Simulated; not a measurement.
# LiNbO3: interstitial F, part 2 of 3

What does interstitial F do to the electrons of LiNbO3? The defect is relaxed in a supercell and its densities are compared with the perfect crystal's.

DFT PBE, scalar-relativistic, plane waves, PAW. Earlier steps stand in the parts before.

**3. Relaxing the defect cell**

Atoms within 3.2 Å of the site are nudged at random by about 0.03 Å and given small starting moments, so that symmetry and spin can break.

File input.yaml:

```yaml
crystal:
  lattice:
    - [-5.1516, -2.974278, 4.623]
    - [5.1516, -2.974278, 4.623]
    - [0.0, 5.948555, 4.623]
  atoms:
    - { symbol: Li, position: [0.2815, 0.2815, 0.2815] }
    - { symbol: Li, position: [0.785856536, 0.7890538632, 0.2790470786], spin: 0.5 }
    - { symbol: Li, position: [0.7815, 0.2815, 0.7815] }
    - { symbol: Li, position: [0.2815, 0.7815, 0.7815] }
    - { symbol: Li, position: [0.7815, 0.2815, 0.2815] }
    - { symbol: Li, position: [0.2815, 0.7815, 0.2815] }
    - { symbol: Li, position: [0.2815, 0.2815, 0.7815] }
    - { symbol: Li, position: [0.7846309748, 0.7849701216, 0.7831419284] }
    - { symbol: Nb, position: [8.65691e-05, -0.0008698108, -0.0012964267] }
    - { symbol: Nb, position: [0.5042552555, 0.4993869385, -0.0005140775] }
    - { symbol: Nb, position: [0.500055, 5.5e-05, 0.500055] }
    - { symbol: Nb, position: [5.5e-05, 0.500055, 0.500055] }
    - { symbol: Nb, position: [0.500055, 5.5e-05, 5.5e-05] }
    - { symbol: Nb, position: [0.0043846769, 0.5015836977, 0.0003828841], spin: 0.5 }
    - { symbol: Nb, position: [5.5e-05, 5.5e-05, 0.500055] }
    - { symbol: Nb, position: [0.500055, 0.500055, 0.500055] }
    - { symbol: O, position: [0.53270524, 0.4221827342, 0.2361730069] }
    - { symbol: O, position: [0.0241962688, 0.9163539402, 0.2312293596] }
    - { symbol: O, position: [0.038975, 0.41595, 0.735335] }
    - { symbol: O, position: [0.538975, 0.91595, 0.735335] }
    - { symbol: O, position: [0.735335, 0.038975, 0.41595] }
    - { symbol: O, position: [0.235335, 0.538975, 0.41595] }
    - { symbol: O, position: [0.235335, 0.038975, 0.91595] }
    - { symbol: O, position: [0.7357662337, 0.5406285221, 0.9161840065], spin: 0.5 }
    - { symbol: O, position: [0.91595, 0.235335, 0.038975] }
    - { symbol: O, position: [0.4179581216, 0.7348270073, 0.0368307727] }
    - { symbol: O, position: [0.41595, 0.235335, 0.538975] }
    - { symbol: O, position: [0.91595, 0.735335, 0.538975] }
    - { symbol: O, position: [0.235335, 0.41595, 0.038975] }
    - { symbol: O, position: [0.7342017309, 0.9227857917, 0.0387004051] }
    - { symbol: O, position: [0.735335, 0.41595, 0.538975] }
    - { symbol: O, position: [0.235335, 0.91595, 0.538975] }
    - { symbol: O, position: [0.41595, 0.038975, 0.235335] }
    - { symbol: O, position: [0.9080691402, 0.5374497571, 0.2307748393], spin: 0.5 }
    - { symbol: O, position: [0.91595, 0.038975, 0.735335] }
    - { symbol: O, position: [0.41595, 0.538975, 0.735335] }
    - { symbol: O, position: [0.038975, 0.235335, 0.41595] }
    - { symbol: O, position: [0.538975, 0.735335, 0.41595] }
    - { symbol: O, position: [0.538975, 0.235335, 0.91595] }
    - { symbol: O, position: [0.0335825909, 0.7386243254, 0.9160161965] }
    - { symbol: F, position: [0.8380554761, 0.6746749668, 0.0848266151], spin: 0.5 }
magnetization:
  spin_polarized: true
basis:
  ecutwfc: 420
  fft_grid_basis: typed
kpoints:
  mp_grid: { grid: [3, 3, 3] }
hamiltonian:
  xc: pbe
  pseudopotentials: { kind: paw }
scf:
  occupations: { method: gaussian, width: 0.05 }
output:
  forces: true
  stress: false
  eigenvalues: false
  bader: false
  write_density: false
  volumetric_format: npy
  populations: true
relax:
  adjacent_minimum: "off"
  max_steps: 30
  f_tol: 0.05
```

Command:

```console
$ dft run input.yaml --threads 4 --pin off --max-ram 10240MiB --backend cpu --events-out ev --progress --plain --runs-dir out
```

What it wrote:

```text
settings of this run that can trade accuracy for cost: output.eigenvalues: false. Do not mix this run's numbers with those of runs without the same settings; the input reference describes each key
Warning: RAYON_NUM_THREADS=4 ignored (pool sized by the plan → 4); use --threads N
Engine: dft, aarch64-unknown-linux-gnu
Pseudopotentials: kind: paw
Pseudopotential: Li, paw, valence charge 3, recommended cutoff 420 eV (normal), Li.paw
Pseudopotential: Nb, paw, valence charge 13, recommended cutoff 420 eV (normal), Nb.paw
Pseudopotential: O, paw, valence charge 6, recommended cutoff 420 eV (normal), O.paw
Pseudopotential: F, paw, valence charge 7, recommended cutoff 420 eV (normal), F.paw
Functional definition: PBE
  parameter kappa = 0.804
  parameter beta = 0.06672455060314922
  exchange = pbe_x(kappa = kappa, mu = beta*pi^2/3)
  correlation = pbe_c(beta = beta)
Crystal: 41 atoms, lattice volume = 425.010 Å³
Basis set: ecut = 420 eV, 8319 PW (Γ), exchange–correlation on 108×108×108 points (8 copies of the dense FFT grid, shifted against one another)
Bands: 182, of which v1, the nominal top of the filled ones, is band 140 counted from 1 (139 counted from 0)
Symmetry: 1 space group operations
Space group: P1 (ITA 1), of the structure as read, at distance tolerance 7.5e-5 Å
Magnetic group: BNS 1.1 (UNI 1), of the structure as read, at distance tolerance 7.5e-5 Å
k-points: 14 of 27 (time reversal used)
Non-local potential: Li, projectors of the file, l = 0: 3, l = 1: 2, l = 2: 1
Non-local potential: Nb, projectors of the file, l = 0: 3, l = 1: 2, l = 2: 2, l = 3: 1
Non-local potential: O, projectors of the file, l = 0: 2, l = 1: 2, l = 2: 1
Non-local potential: F, projectors of the file, l = 0: 2, l = 1: 2, l = 2: 1
PAW form: soft (Blöchl's): semilocal exchange-correlation on the pseudo side does not see the compensation charge
PAW one-centre angular grid: Li, 110 points (default); XC on 64 Gauss nodes
PAW one-centre angular grid: Nb, 590 points (default); XC on 64 Gauss nodes
PAW one-centre angular grid: O, 110 points (default); XC on 64 Gauss nodes
PAW one-centre angular grid: F, 110 points (default); XC on 64 Gauss nodes
Initial density: superposition of atomic densities (chi_scale 0.1, normalization cell, long waves kept (reshape's long-wave potential 0.39 eV rms))
Starting moments: Σ|m| = 2.5 μB on 5 of 41 sites
Initial wavefunctions: pseudopotential atomic-orbital guess
Functional: x = pbe(κ = 0.804, μ = 0.2195149727645171), c = pbe(β = 0.06672455060314922)
SCF iter   1: F=—  HF=-52531.018826 eV  |F-HF|=—  |Δ(HF+E_count)|=         —  Δρ=6.87e-2 (↑6.87e-2 ↓5.89e-2)  dr2=9.37e1  dr2_m=4.84e-1  M=0.199 μB ∫|m|=0.832 μB  β_m=0.30  ethr=3.10e-3  ⟨swp⟩=6.0  Hψ=18914  notcnv=0  defer=208
Mixer restart at iter 1: flushing history
preconditioner: auto → Kerker (q_TF=auto, 2.543 Å⁻¹)  [metal: Δε(μ)=0.011 eV  Ē_g=12.736 eV  σ=0.050 eV  W_gap=0.12  n_scr=110 (ndim 8)  ℏωp=25.4 eV  f_vac=0.000  D(μ)=14.38/eV (n_scr^D=98)]
spin=Collinear: Kerker preconditioning applied to the charge; magnetization (m = ρ↑ − ρ↓) channel mixes plain (no charge-response kernel on spin).
SCF iter   2: F=—  HF=-52519.756738 eV  |F-HF|=—  |Δ(HF+E_count)|=    1.13e1  Δρ=3.70e-2 (↑3.70e-2 ↓3.14e-2)  dr2=3.45e1  dr2_m=2.78e-1  M=0.411 μB ∫|m|=0.751 μB  β_m=0.45  ethr=3.10e-3  ⟨swp⟩=3.1  Hψ=8984  notcnv=0  defer=965
SCF iter   3: F=—  HF=-52515.905066 eV  |F-HF|=—  |Δ(HF+E_count)|=    3.85e0  Δρ=2.16e-2 (↑2.16e-2 ↓1.66e-2)  dr2=5.51e0  dr2_m=3.05e-1  M=1.000 μB ∫|m|=1.105 μB  β_m=0.69  ethr=3.10e-3  ⟨swp⟩=3.3  Hψ=9044  notcnv=0  defer=962
SCF iter   4: F=—  HF=-52517.667434 eV  |F-HF|=—  |Δ(HF+E_count)|=    1.76e0  Δρ=6.46e-3 (↑6.46e-3 ↓6.44e-3)  dr2=1.32e0  dr2_m=1.11e-2  M=1.000 μB ∫|m|=1.078 μB  β_m=0.68  ethr=1.97e-3  ⟨swp⟩=2.5  Hψ=9165  notcnv=0  defer=982
SCF iter   5: F=—  HF=-52517.493343 eV  |F-HF|=—  |Δ(HF+E_count)|=   1.74e-1  Δρ=4.12e-3 (↑4.12e-3 ↓3.46e-3)  dr2=3.96e-1  dr2_m=2.03e-2  M=1.000 μB ∫|m|=1.079 μB  β_m=0.80  ethr=4.75e-4  ⟨swp⟩=2.3  Hψ=6148  notcnv=0  defer=983
SCF iter   6: F=—  HF=-52517.476365 eV  |F-HF|=—  |Δ(HF+E_count)|=   1.70e-2  Δρ=2.62e-3 (↑2.62e-3 ↓2.24e-3)  dr2=2.03e-1  dr2_m=5.29e-3  M=1.000 μB ∫|m|=1.077 μB  β_m=0.86  ethr=1.42e-4  ⟨swp⟩=2.4  Hψ=7679  notcnv=0  defer=983
SCF iter   7: F=—  HF=-52517.455117 eV  |F-HF|=—  |Δ(HF+E_count)|=         —  Δρ=1.42e-3 (↑1.42e-3 ↓1.17e-3)  dr2=5.49e-2  dr2_m=4.44e-4  M=1.000 μB ∫|m|=1.076 μB  β_m=0.86  ethr=7.27e-5  ⟨swp⟩=2.1  Hψ=6844  notcnv=0  defer=981
Mixer restart at iter 7: flushing history
SCF iter   8: F=—  HF=-52517.452188 eV  |F-HF|=—  |Δ(HF+E_count)|=   2.93e-3  Δρ=1.01e-3 (↑9.84e-4 ↓1.01e-3)  dr2=3.96e-2  dr2_m=3.55e-5  M=1.000 μB ∫|m|=1.074 μB  β_m=0.79  ethr=1.97e-5  ⟨swp⟩=2.1  Hψ=8432  notcnv=0  defer=980
SCF iter   9: F=—  HF=-52517.448742 eV  |F-HF|=—  |Δ(HF+E_count)|=   3.45e-3  Δρ=5.03e-4 (↑4.96e-4 ↓5.03e-4)  dr2=1.92e-2  dr2_m=1.13e-5  M=1.000 μB ∫|m|=1.073 μB  β_m=0.90  ethr=1.42e-5  ⟨swp⟩=2.0  Hψ=6476  notcnv=0  defer=981
SCF iter  10: F=—  HF=-52517.445609 eV  |F-HF|=—  |Δ(HF+E_count)|=   3.13e-3  Δρ=5.11e-4 (↑5.11e-4 ↓3.95e-4)  dr2=8.61e-3  dr2_m=4.39e-5  M=1.000 μB ∫|m|=1.073 μB  β_m=0.76  ethr=6.89e-6  ⟨swp⟩=2.0  Hψ=7896  notcnv=0  defer=981
SCF iter  11: F=—  HF=-52517.443925 eV  |F-HF|=—  |Δ(HF+E_count)|=   1.68e-3  Δρ=1.45e-4 (↑1.21e-4 ↓1.45e-4)  dr2=9.76e-4  dr2_m=6.75e-6  M=1.000 μB ∫|m|=1.073 μB  β_m=0.78  ethr=3.09e-6  ⟨swp⟩=2.0  Hψ=7895  notcnv=0  defer=981
SCF iter  12: F=—  HF=-52517.443759 eV  |F-HF|=—  |Δ(HF+E_count)|=   1.66e-4  Δρ=8.61e-5 (↑7.50e-5 ↓8.61e-5)  dr2=1.85e-4  dr2_m=3.81e-6  M=1.000 μB ∫|m|=1.073 μB  β_m=0.77  ethr=3.50e-7  ⟨swp⟩=2.1  Hψ=7364  notcnv=0  defer=981
SCF iter  13: F=-52517.443711 eV  HF=-52517.443746 eV  |F-HF|=3.53e-5  |Δ(HF+E_count)|=   1.27e-5  Δρ=4.22e-5 (↑4.22e-5 ↓4.15e-5)  dr2=5.45e-5  dr2_m=8.60e-7  M=1.000 μB ∫|m|=1.073 μB  ethr=2.24e-8  ⟨swp⟩=2.0  Hψ=14377  notcnv=0
SCF 1 converged in 13 iterations: F = -52517.443711 eV  dr2 = 5.45e-5
relax step   1: F+E_penalty+E_count = -52517.44371115 eV  Δ(F+E_penalty+E_count) = +0.000e0 eV  max|allowed force component| = 8.779e0 eV/Å  Δτ_max = 0.0000 Å  (13 SCF iters, dr2 threshold 6.25e-5 eV, accepted)
[... 16 lines left out ...]
relax step   2: F+E_penalty+E_count = -52520.85654785 eV  Δ(F+E_penalty+E_count) = -3.413e0 eV  max|allowed force component| = 3.684e0 eV/Å  Δτ_max = 0.1986 Å  (9 SCF iters, dr2 threshold 1.00e-4 eV, accepted)
[... 36 lines left out ...]
relax step   5: F+E_penalty+E_count = -52522.34839137 eV  Δ(F+E_penalty+E_count) = -1.347e-1 eV  max|allowed force component| = 2.933e-1 eV/Å  Δτ_max = 0.1119 Å  (7 SCF iters, dr2 threshold 4.18e-5 eV, accepted)
[... 56 lines left out ...]
relax step  10: F+E_penalty+E_count = -52522.50787076 eV  Δ(F+E_penalty+E_count) = -1.513e-2 eV  max|allowed force component| = 1.216e-1 eV/Å  Δτ_max = 0.0318 Å  (6 SCF iters, dr2 threshold 1.24e-5 eV, accepted)
[... 56 lines left out ...]
relax step  15: F+E_penalty+E_count = -52522.53347512 eV  Δ(F+E_penalty+E_count) = -5.179e-3 eV  max|allowed force component| = 2.153e-1 eV/Å  Δτ_max = 0.1178 Å  (6 SCF iters, dr2 threshold 3.03e-5 eV, accepted)
[... 46 lines left out ...]
relax step  20: F+E_penalty+E_count = -52522.54531222 eV  Δ(F+E_penalty+E_count) = -1.512e-6 eV  max|allowed force component| = 2.548e-2 eV/Å  Δτ_max = 0.0000 Å  (5 SCF iters, accepted)
SCF converged after 5 iterations
Magnetization: 1.0000 μB (140.0000 up, 139.0000 down)
Absolute magnetization: 1.1097 μB (∫|ρ↑−ρ↓|, with the PAW one-centre terms)
Spin contamination: 0.0047 ħ² per cell (⟨S²⟩ above its minimum at these occupations)
Per-site moments (μB) at R_I (Å): [(-0.0005200335453434369, 0.8299852877309607), (0.00019661754875606268, 0.7282291218938916), (0.0002765154565268793, 0.8241727034749318), (4.6948764369547005e-5, 0.8137246815295623), (-0.0004469968600574374, 0.7943062358134477), (-8.948718134811076e-6, 0.8344403796859072), (-5.4004349403667295e-5, 0.831578587807179), (6.723781582659982e-5, 0.8333158150028253), (-0.0013460041167059145, 0.7774499681969781), (1.9879115828497595e-5, 0.7701687985551364), (0.00037619736202945843, 0.7699324080669339), (-0.0063257688470985994, 0.7761973820241972), (0.0001253606205064416, 0.7730298596176617), (0.001457972789669259, 0.7653496280588865), (0.004024316940094114, 0.7724040249210677), (-0.0001744127127985865, 0.7659203658861613), (0.001729498411072863, 0.7866053297806318), (0.006700565007208147, 0.7787614293547936), (0.008383400774399908, 0.782215945768585), (0.00012213620108975838, 0.7699324080669339), (0.0009877103076328482, 0.789353958175495), (1.3878443655448098e-5, 0.7761973820241972), (0.0009715803372604855, 0.7774499681969781), (0.0006096811108519058, 0.7701687985551364), (0.01636133327546177, 0.8031742484771497), (0.00017528395609700531, 0.7777390020637478), (0.003418690858811675, 0.7727108743606822), (0.0015557712159219193, 0.7814568230926423), (0.00562592818394515, 0.7653496280588865), (0.002715903722861799, 0.7730298596176617), (0.002106390072116497, 0.7659203658861613), (0.01902660082340375, 0.7835502218917599), (0.00015501852743668326, 0.777940446501946), (0.4888755005429609, 0.7943062358134477), (0.009498129898152664, 0.7724040249210677), (0.0009934253985327502, 0.785041547593328), (0.24336735556424885, 0.78252504732809), (0.0007322303121876704, 0.777137790780762), (0.00044332856823086416, 0.7802376254482345), (0.0009767727171112136, 0.818249697952974), (0.0848282796794988, 0.7282291218938916)]
Free energy (F): -52522.545312 eV
Harris-Foulkes:  -52522.545312 eV  (|F-HF|=1.70e-8)
Internal energy: -52522.545312 eV  (E = F + TS)
E sigma→0 (E₀):  -52522.545312 eV
Fermi energy:    8.440326 eV
--- Per-component energies (eV) ---
  E_band       = -2054.419889
  E_kinetic    = 7757.961075
  E_local      = -17332.913676  (includes V_loc(G=0)·N_el)
  E_nonlocal   = 1875.882911
  E_hartree    = 5852.380981
  E_xc         = -3352.796799
  E_vxc        = -4190.688558  (∫ρ·V_xc dr)
  E_paw        = -28736.913802  (= ΣΔE_a)
  E_vpaw       = -1869.484295  (= ΣTr[D̂ρ^β])
  E_aug_tail   = 0.061413  (compensation charges beyond the density's cutoff)
  E_ewald      = -18586.207414
  E_smearing   = -0.000000  (= −TS)
  E_closure    = 0.000000  (closes the sum)
  Σ components = -52522.545312   (vs F -52522.545312, Δ=0.00e0)
--- Forces (eV/Å), atoms counted from 1 ---
  atom   1  Li     0.00107777     0.00072727     0.00154658
  atom   2  Li    -0.02115396    -0.00141196    -0.01415728
  atom   3  Li    -0.00436730     0.00499034     0.00004829
  atom   4  Li     0.00152635    -0.00436677    -0.00230352
  atom   5  Li    -0.00197361    -0.00311751    -0.00814920
  atom   6  Li     0.00076842     0.00644845    -0.00041146
  atom   7  Li    -0.00152527    -0.00244840     0.00009994
  atom   8  Li     0.00085626     0.00168067    -0.00000143
  atom   9  Nb     0.01847517     0.01316582     0.00287201
  atom  10  Nb    -0.00294450     0.00220320     0.00188232
  atom  11  Nb    -0.01657024    -0.00435372    -0.00415281
  atom  12  Nb     0.01081193    -0.00353646     0.02069151
  atom  13  Nb    -0.01428713    -0.01751412     0.01618890
  atom  14  Nb     0.02353871     0.01647719     0.00557920
  atom  15  Nb    -0.00337003     0.01133200    -0.00569926
  atom  16  Nb     0.00072172     0.00253324     0.00736975
  atom  17  O      0.00462340    -0.00034049     0.00429886
  atom  18  O      0.00105495    -0.00216389     0.01031767
  atom  19  O     -0.01058786    -0.00143998     0.00283228
  atom  20  O     -0.00484483     0.00167180     0.00927552
  atom  21  O     -0.00549050    -0.00123234     0.00298896
  atom  22  O     -0.00231407    -0.00134621     0.00467955
  atom  23  O     -0.00160190    -0.00743381     0.00935948
  atom  24  O     -0.00363600     0.00196694     0.01070838
  atom  25  O     -0.00840035     0.00249296     0.00202735
  atom  26  O      0.00144757     0.00639456     0.00312991
  atom  27  O      0.01671572    -0.00064872     0.00780285
  atom  28  O     -0.00377310     0.00236578    -0.00090234
  atom  29  O     -0.00330528    -0.00558063    -0.00435772
  atom  30  O      0.00895100    -0.00615030    -0.00958549
  atom  31  O      0.00353985    -0.00258781    -0.00369901
  atom  32  O      0.00704240    -0.00397809    -0.00571517
  atom  33  O      0.00038406     0.00198437    -0.00828136
  atom  34  O      0.02548614    -0.01538249    -0.01001657
  atom  35  O     -0.00638235    -0.00214069    -0.01105661
  atom  36  O     -0.00858672     0.00219253    -0.01098122
  atom  37  O     -0.00027762    -0.00833697     0.00971106
  atom  38  O      0.00189935     0.00611098    -0.01152704
  atom  39  O      0.00261867     0.00251252    -0.00386205
  atom  40  O      0.00145076     0.01380069    -0.01268454
  atom  41  F     -0.00753727    -0.00550439    -0.00579906
  max |Σ_I F_I| component: 6.72e-5 eV/Å
--- Relaxed structure (20 steps of the walk, 20 accepted, 0 SCFs on fresh bases) ---
  F+E_penalty+E_count = -52522.54531222 eV   max|allowed force component| = 2.548e-2 eV/Å
  atoms:
    - { symbol: Li, position: [0.28199675893108467, 0.2901112884820065, 0.2812040243307775] }
    - { symbol: Li, position: [0.7494456853707967, 0.8269669859962043, 0.28006043338093245] }
    - { symbol: Li, position: [0.7765065702962348, 0.27239991552134796, 0.775719829020084] }
    - { symbol: Li, position: [0.2742570112825807, 0.7749238146125896, 0.7759880783023336] }
    - { symbol: Li, position: [0.7450676529847791, 0.24210693582234705, 0.2314800764203202] }
    - { symbol: Li, position: [0.28343720874864786, 0.7888659691737538, 0.28080734819537323] }
    - { symbol: Li, position: [0.2778141476507894, 0.29266885298333434, 0.7745170830742745] }
    - { symbol: Li, position: [0.7845791211023428, 0.7830144379405658, 0.7744246588986466] }
    - { symbol: Nb, position: [0.003665739443533789, -0.009101633637632296, -0.01505844813487853] }
    - { symbol: Nb, position: [0.4979494744273878, 0.5112861737348763, -0.005181072932809561] }
    - { symbol: Nb, position: [0.49446507816058205, 0.0052295455036786564, 0.5042802104357418] }
    - { symbol: Nb, position: [-0.0007596888095471321, 0.5008517057105187, 0.49591354607251836] }
    - { symbol: Nb, position: [0.4920358749807886, 0.009636487781958192, -0.003310413660462086] }
    - { symbol: Nb, position: [-0.0066750878640627065, 0.4897800051531874, 0.0035508792975144643] }
    - { symbol: Nb, position: [0.0007541229491343227, -0.007814874375548092, 0.4985354082887322] }
    - { symbol: Nb, position: [0.502354855894351, 0.5065363759921867, 0.49647106401852265] }
    - { symbol: O, position: [0.5377109482907578, 0.4203357734087041, 0.23200750643850143] }
    - { symbol: O, position: [0.0460251947967425, 0.9472718640872536, 0.22861949230383197] }
    - { symbol: O, position: [0.04357387878515773, 0.43032465744421855, 0.7359894866268804] }
    - { symbol: O, position: [0.5429149802634893, 0.9177473446177296, 0.7347064119351822] }
    - { symbol: O, position: [0.7320440594672699, 0.04595263055856402, 0.4121725543597753] }
    - { symbol: O, position: [0.2314343382029374, 0.5505232083794612, 0.40806166195137145] }
    - { symbol: O, position: [0.23457829980413056, 0.05033615620638726, 0.9004918667461944] }
    - { symbol: O, position: [0.7324359245309261, 0.5532823575008736, 0.9159388308636924] }
    - { symbol: O, position: [0.9086408230774319, 0.23659198247820548, -0.0019534652873900993] }
    - { symbol: O, position: [0.4080506486906193, 0.7444099889281492, 0.040370835931176796] }
    - { symbol: O, position: [0.4174445246891146, 0.24191911287310155, 0.5423186590296543] }
    - { symbol: O, position: [0.9125606292080841, 0.7377617829039922, 0.5346508657920355] }
    - { symbol: O, position: [0.2313743786230839, 0.426226763758723, 0.037355087563576944] }
    - { symbol: O, position: [0.7285639870535869, 0.9359964178974702, 0.03977115174922086] }
    - { symbol: O, position: [0.7314373419270412, 0.42625879472268957, 0.5523775604435567] }
    - { symbol: O, position: [0.23793915964281676, 0.9065604339897874, 0.5407960908099926] }
    - { symbol: O, position: [0.4128449389026261, 0.0507030912171777, 0.2339688162675873] }
    - { symbol: O, position: [0.9419539694777954, 0.38427578773159843, 0.2661265818057835] }
    - { symbol: O, position: [0.9027228072655122, 0.033277662432369515, 0.7280871933306358] }
    - { symbol: O, position: [0.41168167440729597, 0.5483271078860795, 0.7327645696332441] }
    - { symbol: O, position: [0.07890802094661487, 0.22630742814083327, 0.4554551188329886] }
    - { symbol: O, position: [0.539659340138505, 0.7425004168963865, 0.410658618243119] }
    - { symbol: O, position: [0.5353734017451577, 0.246157634511102, 0.9136242823456955] }
    - { symbol: O, position: [0.040229921039503735, 0.7392932608557549, 0.9053310577642386] }
    - { symbol: F, position: [0.8986110979743753, 0.6567332091780126, 0.1979030481118334] }
--- Löwdin populations: 41 sites ---
  site symbol       q [e]    m [muB]
     0     Li      2.2629    -0.0012
     1     Li      2.2646    -0.0000
     2     Li      2.2617    -0.0001
     3     Li      2.2636     0.0001
     4     Li      2.2619    -0.0013
     5     Li      2.2656    -0.0001
     6     Li      2.2626    -0.0001
     7     Li      2.2635    -0.0002
     8     Nb     11.4811    -0.0035
     9     Nb     11.4792    -0.0002
    10     Nb     11.4811     0.0001
    11     Nb     11.4527    -0.0207
    12     Nb     11.4967     0.0002
    13     Nb     11.4152    -0.0021
    14     Nb     11.4811     0.0053
    15     Nb     11.4707    -0.0005
    16      O      6.7149     0.0017
    17      O      6.6541     0.0079
    18      O      6.6520     0.0096
    19      O      6.6669     0.0001
    20      O      6.7485     0.0017
    21      O      6.7009    -0.0000
    22      O      6.6851     0.0011
    23      O      6.6635     0.0007
    24      O      6.7015     0.0182
    25      O      6.6922     0.0002
    26      O      6.6716     0.0036
    27      O      6.6802     0.0017
    28      O      6.6417     0.0069
    29      O      6.6808     0.0028
    30      O      6.6440     0.0027
    31      O      6.6911     0.0231
    32      O      6.6983     0.0002
    33      O      6.5106     0.5686
    34      O      6.6874     0.0117
    35      O      6.7025     0.0011
    36      O      6.5678     0.2747
    37      O      6.7031     0.0009
    38      O      6.6929     0.0005
    39      O      6.7287     0.0005
    40      F      7.4618     0.0877
  spilling = 0.005352 (of n_electrons = 279.000000)
settings of this run that can trade accuracy for cost: output.eigenvalues: false. Do not mix this run's numbers with those of runs without the same settings; the input reference describes each key
```

Run time: 49 min. Hardware: 4 threads of Arm Neoverse N1, shared host; peak memory 2.9 GiB.

```tsv
step	energy from step 1 (eV)	largest force component (eV/Å)
1	0.000	8.779
2	-3.413	3.684
3	-4.485	1.268
4	-4.770	0.594
5	-4.905	0.293
6	-4.970	0.196
7	-4.997	0.577
8	-5.036	0.259
9	-5.049	0.248
10	-5.064	0.122
11	-5.070	0.108
12	-5.076	0.082
13	-5.080	0.094
14	-5.085	0.174
15	-5.090	0.215
16	-5.090	0.243
17	-5.095	0.219
18	-5.100	0.134
19	-5.102	0.025
20	-5.102	0.025
```

[end of part 2 of 3]
